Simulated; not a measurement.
# Fe9Co7: from the listed structure to its properties, part 2 of 3

This session takes Fe9Co7 and sets out to relax cell and atoms and see whether it has a gap, which orbitals make up the states near it and how charge is shared.

DFT r2SCAN, scalar-relativistic, plane waves, PAW.

### 3 The relaxation

The input, input.yaml:

```yaml
crystal:
  lattice:
    - [5.67308726, 0.0, 0.0]
    - [0.0, 5.67308726, 0.0]
    - [0.0, 0.0, 5.67308726]
  atoms:
    - { symbol: Fe, position: [0.74957907, 0.74957907, 0.74957907], spin: 3.36 }
    - { symbol: Fe, position: [0.25042093, 0.74957907, 0.74957907], spin: 3.36 }
    - { symbol: Fe, position: [0.25042093, 0.25042093, 0.25042093], spin: 3.36 }
    - { symbol: Fe, position: [0.74957907, 0.25042093, 0.74957907], spin: 3.36 }
    - { symbol: Fe, position: [0.74957907, 0.74957907, 0.25042093], spin: 3.36 }
    - { symbol: Fe, position: [0.74957907, 0.25042093, 0.25042093], spin: 3.36 }
    - { symbol: Fe, position: [0.25042093, 0.25042093, 0.74957907], spin: 3.36 }
    - { symbol: Fe, position: [0.25042093, 0.74957907, 0.25042093], spin: 3.36 }
    - { symbol: Fe, position: [0.0, 0.0, 0.0], spin: 2.94 }
    - { symbol: Co, position: [0.0, 0.5, 0.5], spin: 2.14 }
    - { symbol: Co, position: [0.5, 0.0, 0.0], spin: 2.15 }
    - { symbol: Co, position: [0.5, 0.5, 0.0], spin: 2.14 }
    - { symbol: Co, position: [0.5, 0.0, 0.5], spin: 2.14 }
    - { symbol: Co, position: [0.0, 0.0, 0.5], spin: 2.15 }
    - { symbol: Co, position: [0.5, 0.5, 0.5], spin: 2.15 }
    - { symbol: Co, position: [0.0, 0.5, 0.0], spin: 2.15 }
basis:
  ecutwfc: 500
kpoints:
  mp_grid: { grid: [6, 6, 6] }
hamiltonian:
  xc: r2scan
scf:
  occupations: { method: gaussian, width: 0.1 }
output:
  forces: true
  stress: true
  eigenvalues: true
  populations: true
magnetization:
  spin_polarized: true
relax:
  adjacent_minimum: "off"
  f_tol: 0.005
  max_steps: 80
  cell: { stress_tol: 0.05 }
```

Started as:

```console
> dft run input.yaml --threads 4 --pin off --max-ram 10240MiB --backend cpu --events-out ev --progress --plain --runs-dir out
```

Output:

```text
Warning: RAYON_NUM_THREADS=4 ignored (pool sized by the plan → 4); use --threads N
Engine: dft, x86_64-unknown-linux-gnu
Pseudopotentials: kind: paw
Pseudopotential: Fe, paw, valence charge 16, recommended cutoff 500 eV (meta_gga), Fe.paw
Pseudopotential: Co, paw, valence charge 17, recommended cutoff 500 eV (meta_gga), Co.paw
Functional definition: r2SCAN
  parameter k0 = 0.174
  parameter k1 = 0.065
  parameter a1 = 4.9479
  exchange = r2scan_x(k0 = k0, k1 = k1, a1 = a1)
  correlation = r2scan_c
Crystal: 16 atoms, lattice volume = 182.582 Å³
Basis set: ecut = 500 eV, 4625 PW (Γ), exchange–correlation on 180×180×180 points (64 copies of the dense FFT grid, shifted against one another)
Bands: 185, of which v1, the nominal top of the filled ones, is band 132 counted from 1 (131 counted from 0)
Symmetry: 48 space group operations
Space group: Pm-3m (ITA 221), of the structure as read, at distance tolerance 5.7e-5 Å
Magnetic group: BNS 221.92 (UNI 1594), of the structure as read, at distance tolerance 5.7e-5 Å
k-points: 20 of 216
Non-local potential: Fe, projectors of the file, l = 0: 3, l = 1: 2, l = 2: 3, l = 3: 1
Non-local potential: Co, projectors of the file, l = 0: 3, l = 1: 2, l = 2: 3, l = 3: 1
PAW form: soft (Blöchl's): semilocal exchange-correlation on the pseudo side does not see the compensation charge
PAW frozen core: Fe, regenerated for the run's functional (the file was generated under x = pbe(κ = 0.804, μ = 0.2195149727645171), c = pbe(β = 0.06672455060314922))
PAW frozen core: Co, regenerated for the run's functional (the file was generated under x = pbe(κ = 0.804, μ = 0.2195149727645171), c = pbe(β = 0.06672455060314922))
PAW one-centre angular grid: Fe, 590 points (default); XC on 160 Gauss nodes
PAW one-centre angular grid: Co, 590 points (default); XC on 160 Gauss nodes
Initial density: superposition of atomic densities (chi_scale 0.1, normalization cell)
Starting moments: Σ|m| = 44.84 μB on 16 of 16 sites
Initial wavefunctions: pseudopotential atomic-orbital guess
Functional: x = r2scan, c = r2scan; τ floored in thin density (d = 2e-4 eV/Å³)
SCF iter   1: F=—  HF=-76289.695273 eV  |F-HF|=—  |Δ(HF+E_count)|=         —  Δρ=8.70e-2 (↑2.87e-2 ↓8.70e-2)  dr2=1.37e1  dr2_τ=1.11e-1  dr2_m=2.11e0  M=41.067 μB ∫|m|=42.482 μB  β_m=1.00  ethr=3.10e-3  ⟨swp⟩=5.2  Hψ=24357  notcnv=0  defer=152
Mixer restart at iter 1: flushing history
preconditioner: auto → Kerker (q_TF=auto, 2.899 Å⁻¹)  [metal: Δε(μ)=0.025 eV  Ē_g=9.535 eV  σ=0.100 eV  W_gap=0.14  n_scr=80 (ndim 8)  ℏωp=31.9 eV  f_vac=0.000  D(μ)=6.61/eV (n_scr^D=56)]
spin=Collinear: Kerker preconditioning applied to the charge; magnetization (m = ρ↑ − ρ↓) channel mixes plain (no charge-response kernel on spin).
SCF iter   2: F=—  HF=-76288.916532 eV  |F-HF|=—  |Δ(HF+E_count)|=   7.79e-1  Δρ=2.97e-2 (↑1.24e-2 ↓2.97e-2)  dr2=1.98e0  dr2_τ=8.39e-2  dr2_m=2.03e-1  M=39.976 μB ∫|m|=43.298 μB  β_m=1.00  ethr=3.10e-3  ⟨swp⟩=2.3  Hψ=12334  notcnv=0  defer=1049  κ⁻¹=1.0e0(r=1)
SCF iter   3: F=—  HF=-76292.395999 eV  |F-HF|=—  |Δ(HF+E_count)|=    3.48e0  Δρ=1.38e-2 (↑1.03e-2 ↓1.38e-2)  dr2=4.36e-1  dr2_τ=1.01e-2  dr2_m=1.98e-2  M=39.112 μB ∫|m|=43.497 μB  β_m=1.00  ethr=7.52e-4  ⟨swp⟩=2.4  Hψ=11521  notcnv=0  defer=1061  κ⁻¹=3.7e-2(r=2)
SCF iter   4: F=—  HF=-76294.914631 eV  |F-HF|=—  |Δ(HF+E_count)|=    2.52e0  Δρ=1.01e-2 (↑8.23e-3 ↓1.01e-2)  dr2=2.78e-1  dr2_τ=3.74e-3  dr2_m=3.03e-3  M=38.874 μB ∫|m|=43.364 μB  β_m=1.00  ethr=1.66e-4  ⟨swp⟩=2.4  Hψ=11470  notcnv=0  defer=1061  κ⁻¹=6.1e-3(r=3)
SCF iter   5: F=—  HF=-76296.893088 eV  |F-HF|=—  |Δ(HF+E_count)|=         —  Δρ=6.33e-3 (↑4.82e-3 ↓6.33e-3)  dr2=1.54e-1  dr2_τ=7.91e-4  dr2_m=3.59e-3  M=38.608 μB ∫|m|=43.056 μB  β_m=1.00  ethr=1.06e-4  ⟨swp⟩=2.5  Hψ=14369  notcnv=0  defer=1061
Mixer restart at iter 5: flushing history
SCF iter   6: F=—  HF=-76297.040511 eV  |F-HF|=—  |Δ(HF+E_count)|=   1.47e-1  Δρ=5.05e-3 (↑4.43e-3 ↓5.05e-3)  dr2=1.19e-1  dr2_τ=1.07e-3  dr2_m=3.95e-4  M=38.565 μB ∫|m|=43.041 μB  β_m=1.00  ethr=5.84e-5  ⟨swp⟩=1.2  Hψ=7778  notcnv=0  defer=1061  κ⁻¹=1.0e0(r=1)
SCF iter   7: F=—  HF=-76297.212931 eV  |F-HF|=—  |Δ(HF+E_count)|=   1.72e-1  Δρ=2.69e-3 (↑1.98e-3 ↓2.69e-3)  dr2=2.63e-2  dr2_τ=4.90e-4  dr2_m=8.44e-4  M=38.467 μB ∫|m|=42.966 μB  β_m=1.00  ethr=4.53e-5  ⟨swp⟩=2.0  Hψ=10947  notcnv=0  defer=1061  κ⁻¹=3.5e-2(r=2)
SCF iter   8: F=—  HF=-76297.213595 eV  |F-HF|=—  |Δ(HF+E_count)|=   6.64e-4  Δρ=1.39e-3 (↑1.26e-3 ↓1.39e-3)  dr2=6.69e-3  dr2_τ=2.13e-4  dr2_m=2.58e-5  M=38.464 μB ∫|m|=42.943 μB  β_m=1.00  ethr=9.99e-6  ⟨swp⟩=2.5  Hψ=10785  notcnv=0  defer=1061  κ⁻¹=7.2e-3(r=3)
SCF iter   9: F=—  HF=-76297.216504 eV  |F-HF|=—  |Δ(HF+E_count)|=   2.91e-3  Δρ=7.47e-4 (↑4.90e-4 ↓7.47e-4)  dr2=1.44e-3  dr2_τ=2.05e-5  dr2_m=5.22e-5  M=38.466 μB ∫|m|=42.948 μB  β_m=1.00  ethr=2.54e-6  ⟨swp⟩=2.0  Hψ=13476  notcnv=0  defer=1061  κ⁻¹=1.5e-3(r=4)
SCF iter  10: F=—  HF=-76297.214618 eV  |F-HF|=—  |Δ(HF+E_count)|=   1.89e-3  Δρ=4.10e-4 (↑3.43e-4 ↓4.10e-4)  dr2=4.43e-4  dr2_τ=4.57e-6  dr2_m=8.78e-6  M=38.472 μB ∫|m|=42.956 μB  β_m=1.00  ethr=5.49e-7  ⟨swp⟩=2.0  Hψ=12690  notcnv=0  defer=1061  κ⁻¹=5.2e-4(r=5)
SCF iter  11: F=—  HF=-76297.217271 eV  |F-HF|=—  |Δ(HF+E_count)|=   2.65e-3  Δρ=3.11e-4 (↑2.15e-4 ↓3.11e-4)  dr2=1.63e-4  dr2_τ=5.48e-6  dr2_m=1.45e-5  M=38.464 μB ∫|m|=42.948 μB  β_m=1.00  ethr=1.69e-7  ⟨swp⟩=2.1  Hψ=10538  notcnv=0  defer=1061  κ⁻¹=2.8e-4(r=6)
SCF iter  12: F=—  HF=-76297.218163 eV  |F-HF|=—  |Δ(HF+E_count)|=   8.92e-4  Δρ=1.19e-4 (↑1.08e-4 ↓1.19e-4)  dr2=4.92e-5  dr2_τ=1.06e-6  dr2_m=4.49e-7  M=38.457 μB ∫|m|=42.941 μB  β_m=1.00  ethr=6.21e-8  ⟨swp⟩=2.1  Hψ=12756  notcnv=0  defer=1061  κ⁻¹=2.1e-4(r=7)
SCF iter  13: F=—  HF=-76297.218191 eV  |F-HF|=—  |Δ(HF+E_count)|=   2.81e-5  Δρ=1.01e-4 (↑6.69e-5 ↓1.01e-4)  dr2=2.33e-5  dr2_τ=4.73e-7  dr2_m=8.74e-7  M=38.457 μB ∫|m|=42.940 μB  β_m=1.00  ethr=1.87e-8  ⟨swp⟩=2.0  Hψ=12524  notcnv=0  defer=1061  κ⁻¹=3.7e-5(r=8)
SCF iter  14: F=—  HF=-76297.218221 eV  |F-HF|=—  |Δ(HF+E_count)|=   2.98e-5  Δρ=3.27e-5 (↑3.27e-5 ↓2.62e-5)  dr2=3.84e-6  dr2_τ=4.77e-8  dr2_m=1.36e-7  M=38.458 μB ∫|m|=42.941 μB  β_m=1.00  ethr=8.84e-9  ⟨swp⟩=2.0  Hψ=12549  notcnv=0  defer=1061  κ⁻¹=3.4e-6(r=8)
SCF iter  15: F=—  HF=-76297.218221 eV  |F-HF|=—  |Δ(HF+E_count)|=   6.47e-7  Δρ=2.47e-5 (↑2.47e-5 ↓2.05e-5)  dr2=1.79e-6  dr2_τ=2.54e-8  dr2_m=7.98e-8  M=38.458 μB ∫|m|=42.941 μB  β_m=1.00  ethr=1.46e-9  ⟨swp⟩=2.0  Hψ=9117  notcnv=0  defer=1061  κ⁻¹=2.0e-5(r=8)
SCF iter  16: F=—  HF=-76297.218221 eV  |F-HF|=—  |Δ(HF+E_count)|=   3.16e-7  Δρ=9.26e-6 (↑6.79e-6 ↓9.26e-6)  dr2=2.09e-7  dr2_τ=5.70e-9  dr2_m=1.20e-8  M=38.458 μB ∫|m|=42.941 μB  β_m=1.00  ethr=6.79e-10  ⟨swp⟩=2.0  Hψ=12640  notcnv=0  defer=1061  κ⁻¹=6.8e-6(r=8)
SCF iter  17: F=—  HF=-76297.218221 eV  |F-HF|=—  |Δ(HF+E_count)|=   2.10e-8  Δρ=9.48e-6 (↑4.29e-6 ↓9.48e-6)  dr2=1.98e-7  dr2_τ=2.28e-9  dr2_m=2.20e-8  M=38.458 μB ∫|m|=42.941 μB  β_m=1.00  ethr=7.95e-11  ⟨swp⟩=2.1  Hψ=12299  notcnv=0  defer=1061  κ⁻¹=1.5e-5(r=8)
SCF iter  18: F=—  HF=-76297.218221 eV  |F-HF|=—  |Δ(HF+E_count)|=   2.15e-7  Δρ=2.83e-6 (↑2.66e-6 ↓2.83e-6)  dr2=1.53e-8  dr2_τ=4.96e-10  dr2_m=1.20e-9  M=38.458 μB ∫|m|=42.941 μB  β_m=1.00  ethr=7.51e-11  ⟨swp⟩=2.0  Hψ=10221  notcnv=0  defer=1061  κ⁻¹=1.9e-5(r=8)
SCF iter  19: F=-76297.218221 eV  HF=-76297.218221 eV  |F-HF|=3.97e-9  |Δ(HF+E_count)|=   5.47e-8  Δρ=1.30e-6 (↑1.07e-6 ↓1.30e-6)  dr2=3.80e-9  dr2_τ=1.31e-10  dr2_m=1.65e-10  M=38.458 μB ∫|m|=42.941 μB  ethr=5.80e-12  ⟨swp⟩=8.6  Hψ=38402  notcnv=0
SCF 1 converged in 19 iterations: F = -76297.218221 eV  dr2 = 3.80e-9
relax step   1: F+E_penalty+E_count = -76297.21822133 eV  Δ(F+E_penalty+E_count) = +0.000e0 eV  max|allowed force component| = 3.003e-3 eV/Å  Δτ_max = 0.0000 Å  P = +0.141 GPa  Ω = 182.582 Å³  (19 SCF iters, dr2 threshold 1.00e-7 eV, accepted)
[... 19 lines left out ...]
relax step   2: F+E_penalty+E_count = -76297.21817937 eV  Δ(F+E_penalty+E_count) = +4.196e-5 eV  max|allowed force component| = 9.217e-4 eV/Å  Δτ_max = 0.0002 Å  P = +0.050 GPa  Ω = 182.663 Å³  energy of the carried Pulay correction = -9.523e-5 eV  (10 SCF iters, dr2 threshold 4.97e-8 eV, accepted)
[... 16 lines left out ...]
relax step   3: F+E_penalty+E_count = -76297.21813453 eV  Δ(F+E_penalty+E_count) = +4.484e-5 eV  max|allowed force component| = 2.665e-5 eV/Å  Δτ_max = 0.0001 Å  P = +0.000 GPa  Ω = 182.707 Å³  energy of the carried Pulay correction = -1.476e-4 eV  (11 SCF iters, dr2 threshold 6.28e-9 eV, accepted)
[... 17 lines left out ...]
relax step   4: F+E_penalty+E_count = -76297.21824857 eV  Δ(F+E_penalty+E_count) = -1.140e-4 eV  max|allowed force component| = 2.646e-5 eV/Å  Δτ_max = 0.0000 Å  P = +0.001 GPa  Ω = 182.707 Å³  stress off target by 9.13e-4 GPa  SCF on the basis re-selected at this cell (its energy is not comparable with the rows above)  (12 SCF iters)
basis re-selected at this cell: Δ(F+E_penalty+E_count) = -1.140e-4 eV, ΔP = +0.001 GPa vs the last step (what re-selecting the basis moved, of the pressure what is left beyond the Pulay correction that the steps carried, after the strain that the cell walked since its last selection, with what the two solves' SCF thresholds leave and, on support functions, any second-order correction that the steps lacked; it is no measure of the basis error at this ecutwfc). This SCF's stress stands 9.13e-4 GPa from its target on what of the cell is left free (relax.cell.stress_tol is 5.00e-2 GPa) and its largest allowed force component is 2.65e-5 eV/Å (relax.f_tol is 5.00e-3 eV/Å): within both
SCF converged after 12 iterations
Stability not checked: this state was not tested for a lower state beside it, because the mixer in use, unlike msr1, does not test its closes by its own steps (another_mixer; see scf.mixing.algorithm and scf.lower_state_search)
Magnetization: 38.4624 μB (150.7312 up, 112.2688 down)
Absolute magnetization: 42.9664 μB (∫|ρ↑−ρ↓|, with the PAW one-centre terms)
Spin contamination: 1.4572 ħ² per cell (⟨S²⟩ above its minimum at these occupations)
Per-site moments (μB) at R_I (Å): [(3.0352677907117, 1.011951426061609), (3.035267790711699, 1.011951426061609), (3.0352677907116967, 1.0119514260616091), (3.0352677907117025, 1.011951426061609), (3.0352677907116954, 1.011951426061609), (3.0352677907116963, 1.011951426061609), (3.0352677907116954, 1.011951426061609), (3.0352677907117007, 1.0119514260616091), (2.649690724118093, 1.015139617213473), (1.9287959202525664, 1.0130152713315108), (1.9397053998992853, 1.0140780005470909), (1.928795920252564, 1.0130152713315108), (1.9287959202525642, 1.0130152713315108), (1.9397053998992857, 1.0140780005470909), (1.9389927145960844, 1.011951426061609), (1.939705399899285, 1.0140780005470909)]
Free energy (F): -76297.218249 eV
Harris-Foulkes:  -76297.218249 eV  (|F-HF|=0.00e0)
Internal energy: -76297.199436 eV  (E = F + TS)
E sigma→0 (E₀):  -76297.208842 eV
Entropy (-TS):   -0.018813 eV (-1.176 meV/atom)
Fermi energy:    18.517313 eV
--- Per-component energies (eV) ---
  E_band       = -4135.994717
  E_kinetic    = 6303.039228
  E_local      = -39025.593730  (includes V_loc(G=0)·N_el)
  E_nonlocal   = 5204.843432
  E_hartree    = 16366.984726
  E_xc         = -2119.222864
  E_vxc        = -3117.178796  (∫ρ·V_xc dr)
  E_paw        = -23081.094570  (= ΣΔE_a)
  E_vpaw       = -6446.560310  (= ΣTr[D̂ρ^β])
  E_aug_tail   = 0.002673  (compensation charges beyond the density's cutoff)
  E_vtau       = 211.483233  (kinetic-family band-sum trace: ∫τ·v_τ [+ j·A + Jᵃ·Aᵃ] dr)
  E_ewald      = -39941.486613
  E_core_change = -4.671718  (= ΣΔE_core)
  E_smearing   = -0.018813  (= −TS)
  E_closure    = -0.000000  (closes the sum)
  Σ components = -76297.218249   (vs F -76297.218249, Δ=0.00e0)
--- Forces (eV/Å), atoms counted from 1 ---
  atom   1  Fe    -0.00002646    -0.00002646    -0.00002646
  atom   2  Fe     0.00002646    -0.00002646    -0.00002646
  atom   3  Fe     0.00002646     0.00002646     0.00002646
  atom   4  Fe    -0.00002646     0.00002646    -0.00002646
  atom   5  Fe    -0.00002646    -0.00002646     0.00002646
  atom   6  Fe    -0.00002646     0.00002646     0.00002646
  atom   7  Fe     0.00002646     0.00002646    -0.00002646
  atom   8  Fe     0.00002646    -0.00002646     0.00002646
  atom   9  Fe    -0.00000000    -0.00000000    -0.00000000
  atom  10  Co     0.00000000     0.00000000     0.00000000
  atom  11  Co     0.00000000     0.00000000     0.00000000
  atom  12  Co     0.00000000     0.00000000     0.00000000
  atom  13  Co     0.00000000     0.00000000    -0.00000000
  atom  14  Co     0.00000000     0.00000000    -0.00000000
  atom  15  Co     0.00000000     0.00000000    -0.00000000
  atom  16  Co     0.00000000    -0.00000000    -0.00000000
  max |Σ_I F_I| component: 7.38e-18 eV/Å
--- Stress (GPa, compression-positive) ---
        0.000913      -0.000000      -0.000000
       -0.000000       0.000913      -0.000000
       -0.000000      -0.000000       0.000913
  P = ⅓ Tr σ = 0.0009 GPa (0.009 kbar)
--- Band table (eV; the first three rows and the last of 40) ---
  k-point 0 ↑: bands = ["-82.0027", "-81.9905", "-81.9899", "-81.9899", "-81.9755", "-81.9755", "-81.9751", "-74.6144", "-74.6093", "-74.6093", "-74.6093", "-74.6043", "-74.6043", "-74.6043", "-74.5996", "-73.4495", "-43.8194", "-43.8194", "-43.8194", "-43.8189", "-43.8189", "-43.8189", "-43.8134", "-43.8134", "-43.8134", "-43.7776", "-43.7776", "-43.7776", "-43.7716", "-43.7716", "-43.7716", "-43.7713", "-43.7713", "-43.7713", "-43.7668", "-43.7668", "-43.7668", "-39.3520", "-39.3520", "-39.3389", "-39.3389", "-39.3389", "-39.3276", "-39.3276", "-39.3276", "-39.3136", "-39.3136", "-39.3136", "-39.2860", "-39.2860", "-39.2860", "-39.2810", "-39.2810", "-39.2558", "-39.2293", "-39.2293", "-39.2293", "-39.2023", "-39.2023", "-39.2023", "-39.1845", "-38.1451", "-38.1451", "-38.1451", "9.0755", "12.2543", "12.2543", "12.3105", "12.3850", "12.3850", "12.5083", "12.5083", "12.5083", "12.7289", "12.7289", "12.7289", "12.8668", "12.8668", "12.9363", "13.7362", "13.7362", "13.7362", "13.7542", "13.7542", "13.7542", "13.7996", "13.7996", "13.7996", "13.9355", "13.9355", "13.9355", "14.1565", "14.2585", "14.2585", "14.3039", "14.3039", "14.3039", "14.7587", "14.7587", "14.7587", "14.9322", "14.9322", "14.9322", "14.9915", "14.9915", "14.9915", "15.4550", "15.4550", "15.4550", "15.5464", "15.5464", "15.5464", "15.6122", "15.6122", "15.6990", "15.7341", "15.7341", "15.8062", "15.8146", "15.8146", "15.8836", "15.8898", "15.8898", "15.8898", "15.9005", "15.9005", "15.9240", "15.9240", "15.9474", "15.9474", "15.9474", "16.1736", "16.1736", "16.1736", "16.2868", "16.2868", "17.0501", "17.0501", "17.0501", "17.1917", "17.2500", "17.2500", "17.2500", "17.2950", "17.2950", "17.2950", "17.3423", "17.3423", "17.4412", "17.4412", "17.4412", "18.2776", "18.2776", "18.2776", "18.3648", "18.3648", "18.3648", "24.5328", "24.5328", "24.7239", "24.8204", "24.8204", "24.8204", "26.3105", "26.3105", "26.3105", "26.3199", "26.3199", "26.3199", "27.8922", "27.8922", "27.8922", "28.1691", "28.8404", "33.4642", "33.4642", "34.8373", "34.8373", "34.8373", "34.9966", "34.9966", "34.9966", "35.1020", "35.1020", "35.1020"]
[... 3 lines left out ...]
--- Relaxed structure (3 steps of the walk, 3 accepted, 1 SCFs on fresh bases) ---
  F+E_penalty+E_count = -76297.21824857 eV   max|allowed force component| = 2.646e-5 eV/Å   (the final SCF, on the basis selected at the relaxed cell)
  cell:  # Å, volume = 182.7073 Å³
    - [5.674383318820597, -9.027796614315167e-36, -1.4043239177823593e-35]
    - [-1.705250471592865e-35, 5.674383318820595, 2.0061770254033706e-36]
    - [-1.4043239177823593e-35, 2.0061770254033706e-36, 5.674383318820597]
  atoms:
    - { symbol: Fe, position: [0.7496068021756543, 0.7496068021756545, 0.7496068021756543] }
    - { symbol: Fe, position: [0.2503931978243455, 0.7496068021756545, 0.7496068021756543] }
    - { symbol: Fe, position: [0.2503931978243455, 0.2503931978243455, 0.2503931978243455] }
    - { symbol: Fe, position: [0.7496068021756543, 0.2503931978243455, 0.7496068021756543] }
    - { symbol: Fe, position: [0.7496068021756543, 0.7496068021756545, 0.2503931978243455] }
    - { symbol: Fe, position: [0.7496068021756543, 0.2503931978243455, 0.2503931978243455] }
    - { symbol: Fe, position: [0.2503931978243455, 0.2503931978243455, 0.7496068021756543] }
    - { symbol: Fe, position: [0.2503931978243455, 0.7496068021756545, 0.2503931978243455] }
    - { symbol: Fe, position: [-4.479216915417064e-22, -1.5677259203959704e-21, -4.479216915417051e-22] }
    - { symbol: Co, position: [-4.479216915417063e-22, 0.5, 0.5] }
    - { symbol: Co, position: [0.5, -1.56772592039597e-21, -4.479216915417058e-22] }
    - { symbol: Co, position: [0.5, 0.5, -4.4792169154170625e-22] }
    - { symbol: Co, position: [0.5, -1.567725920395971e-21, 0.5] }
    - { symbol: Co, position: [-4.4792169154170465e-22, -1.5677259203959702e-21, 0.5] }
    - { symbol: Co, position: [0.5, 0.5, 0.5] }
    - { symbol: Co, position: [-4.479216915417055e-22, 0.5, -4.479216915417057e-22] }
--- Löwdin populations: 16 sites ---
  site symbol       q [e]    m [muB]
     0     Fe     15.6841     3.0543
     1     Fe     15.6841     3.0543
     2     Fe     15.6841     3.0543
     3     Fe     15.6841     3.0543
     4     Fe     15.6841     3.0543
     5     Fe     15.6841     3.0543
     6     Fe     15.6841     3.0543
     7     Fe     15.6841     3.0543
     8     Fe     15.8455     2.6984
     9     Co     16.7693     1.9034
    10     Co     16.7577     1.9138
    11     Co     16.7693     1.9034
    12     Co     16.7693     1.9034
    13     Co     16.7577     1.9138
    14     Co     16.7698     1.9062
    15     Co     16.7577     1.9138
  spilling = 0.016466 (of n_electrons = 263.000000)
```

Wall time 9.2 min (4 threads of Intel Xeon at 2.50GHz (Skylake/Cascade Lake), shared host); peak memory 2.4 GiB.

Step by step:

```
step  energy from step 1 (eV/cell)  largest force component (eV/Å)  pressure (GPa)  volume (Å³)
   1                        0.0000                          0.0030            0.14       182.58
   2                        0.0000                          0.0009            0.05       182.66
   3                        0.0001                          0.0000            0.00       182.71
   4                        0.0000                          0.0000            0.00       182.71
```

Step 1 is the start. Step 4 repeats the geometry before it on a plane-wave basis chosen anew for that cell, so its energy need not be comparable with the rows above.

|  | before | after | change |
| --- | --- | --- | --- |
| a (Å) | 5.673 | 5.674 | 0.0 % |
| b (Å) | 5.673 | 5.674 | 0.0 % |
| c (Å) | 5.673 | 5.674 | 0.0 % |
| volume (Å³/atom) | 11.41 | 11.42 | +0.1 % |
| shortest distance (Å) | 2.452 | 2.453 | 0.0 % |
| space group (0.01 Å) | Pm-3m | Pm-3m | same |

Forces and stress were held to the start's 48 operations: a distortion of lower symmetry was not tested.

Per atom:

```tsv
atom	moment in the atom's sphere (μB)	Löwdin electrons
Fe1	3.04	15.68
Fe2	3.04	15.68
Fe3	3.04	15.68
Fe4	3.04	15.68
Fe5	3.04	15.68
Fe6	3.04	15.68
Fe7	3.04	15.68
Fe8	3.04	15.68
Fe9	2.65	15.85
Co10	1.93	16.77
Co11	1.94	16.76
Co12	1.93	16.77
Co13	1.93	16.77
Co14	1.94	16.76
Co15	1.94	16.77
Co16	1.94	16.76
```

The Löwdin counts miss 4.33 of the 263 electrons, which the atomic orbitals do not span, so they are no charges.

(Continued in part 3 of 3.)
